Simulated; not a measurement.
**The series with 87 electrons, Fr to Am⁸⁺**

What does a rising nuclear charge do to the levels of a fixed set of electrons? The series is run ion by ion, each ion in its NIST ground configuration.

The numbers are computed with a radial shooting solver on a logarithmic mesh, Libxc functionals (scalar-relativistic Kohn-Sham, r2SCAN, spin-unpolarised, spherical densities, finite nucleus), except any that are marked as measured or tabulated.

## 1. The atom as given

```
electrons     : 87
ions          : Fr, Ra⁺, Ac²⁺, Th³⁺, Pa⁴⁺, U⁵⁺, Np⁶⁺, Pu⁷⁺, Am⁸⁺
configuration : NIST ground configuration of each
```

## 2. Fr, [Rn] 7s1

Settings of this run:

```text
Z 87
configuration [Rn] 7s1
relativity scalar-relativistic
functional r2scan,r2scan
spin unpolarised
nucleus finite rms 5.6951 fm
c 137.035999084
```

Launch:

```
$ python run_ks.py task.json out
```

All runs below come from this command, one after another.

## 3. Ra⁺, [Rn] 7s1

Settings of this run:

```text
Z 88
configuration [Rn] 7s1 6d0 7p0
relativity scalar-relativistic
functional r2scan,r2scan
spin unpolarised
nucleus finite rms 5.7211 fm
c 137.035999084
```

## 4. Ac²⁺, [Rn] 7s1

Settings of this run:

```text
Z 89
configuration [Rn] 7s1 6d0 7p0
relativity scalar-relativistic
functional r2scan,r2scan
spin unpolarised
nucleus finite rms 5.6697 fm
c 137.035999084
```

## 5. Th³⁺, [Rn] 5f1

Settings of this run:

```text
Z 90
configuration [Rn] 5f1 7s0 6d0 7p0
relativity scalar-relativistic
functional r2scan,r2scan
spin unpolarised
nucleus finite rms 5.7848 fm
c 137.035999084
```

## 6. Pa⁴⁺, [Rn] 5f1

Settings of this run:

```text
Z 91
configuration [Rn] 5f1 7s0 6d0 7p0
relativity scalar-relativistic
functional r2scan,r2scan
spin unpolarised
nucleus finite rms 5.6995 fm
c 137.035999084
```

## 7. U⁵⁺, [Rn] 5f1

Settings of this run:

```text
Z 92
configuration [Rn] 5f1 7s0 6d0 7p0
relativity scalar-relativistic
functional r2scan,r2scan
spin unpolarised
nucleus finite rms 5.8571 fm
c 137.035999084
```

## 8. Np⁶⁺, [Rn] 5f1

Settings of this run:

```text
Z 93
configuration [Rn] 5f1 7s0 6d0 7p0
relativity scalar-relativistic
functional r2scan,r2scan
spin unpolarised
nucleus finite rms 5.7436 fm
c 137.035999084
```

## 9. Pu⁷⁺, [Hg] 5f3 6p4

Settings of this run:

```text
Z 94
configuration [Hg] 5f3 6p4 7s0 6d0 7p0
relativity scalar-relativistic
functional r2scan,r2scan
spin unpolarised
nucleus finite rms 5.8948 fm
c 137.035999084
```

## 10. Am⁸⁺, [Hg] 5f3 6p4

Settings of this run:

```text
Z 95
configuration [Hg] 5f3 6p4 7s0 6d0 7p0
relativity scalar-relativistic
functional r2scan,r2scan
spin unpolarised
nucleus finite rms 5.9048 fm
c 137.035999084
```

What does the calculation give? Wanted: for each run, ion; E; ε(5p); ε(5d); ε(6s); ε(6p); ε(7s, empty in some); <r>(6p).

**Answer**, as computed:

```
 ion  E (hartree)  ε(5p) (eV)  ε(5d) (eV)  ε(6s) (eV)  ε(6p) (eV)  ε(7s, empty in some) (eV)  <r>(6p) (bohr)
  Fr  -24251.3047     -146.88     -59.082     -29.408     -12.816                     -2.119           2.252
 Ra⁺  -24965.7361     -168.82     -76.463     -41.611     -22.809                     -7.531           2.080
Ac²⁺  -25693.9183     -192.93     -95.920     -55.566     -34.457                    -14.367           1.942
Th³⁺  -26435.3172     -211.86     -110.42     -66.002     -43.387                    -19.574           1.867
Pa⁴⁺  -27191.3742     -238.62     -132.41     -82.272     -57.227                    -28.096           1.765
 U⁵⁺  -27960.4524     -267.17     -156.08     -99.885     -72.289                    -37.643           1.676
Np⁶⁺  -28744.8986     -297.36     -181.27     -118.75     -88.474                    -48.138           1.598
Pu⁷⁺  -29541.4970     -321.00     -200.66     -134.70     -102.55                    -58.986           1.553
Am⁸⁺  -30354.5455     -353.47     -227.98     -155.48     -120.48                    -71.041           1.489
```

**Reading.** From Fr to Am⁸⁺ the 6p level deepens by a factor 9.40 and shrinks by a factor 1.51. The order of these tabulated levels, which need not hold every outer shell, does not change along the series.

Cost: 9 timed runs behind this took 0.14 to 2.6 s of wall time each (median 0.15 s), on one thread of Arm Neoverse V2. The hosts were shared, so the times are rough.
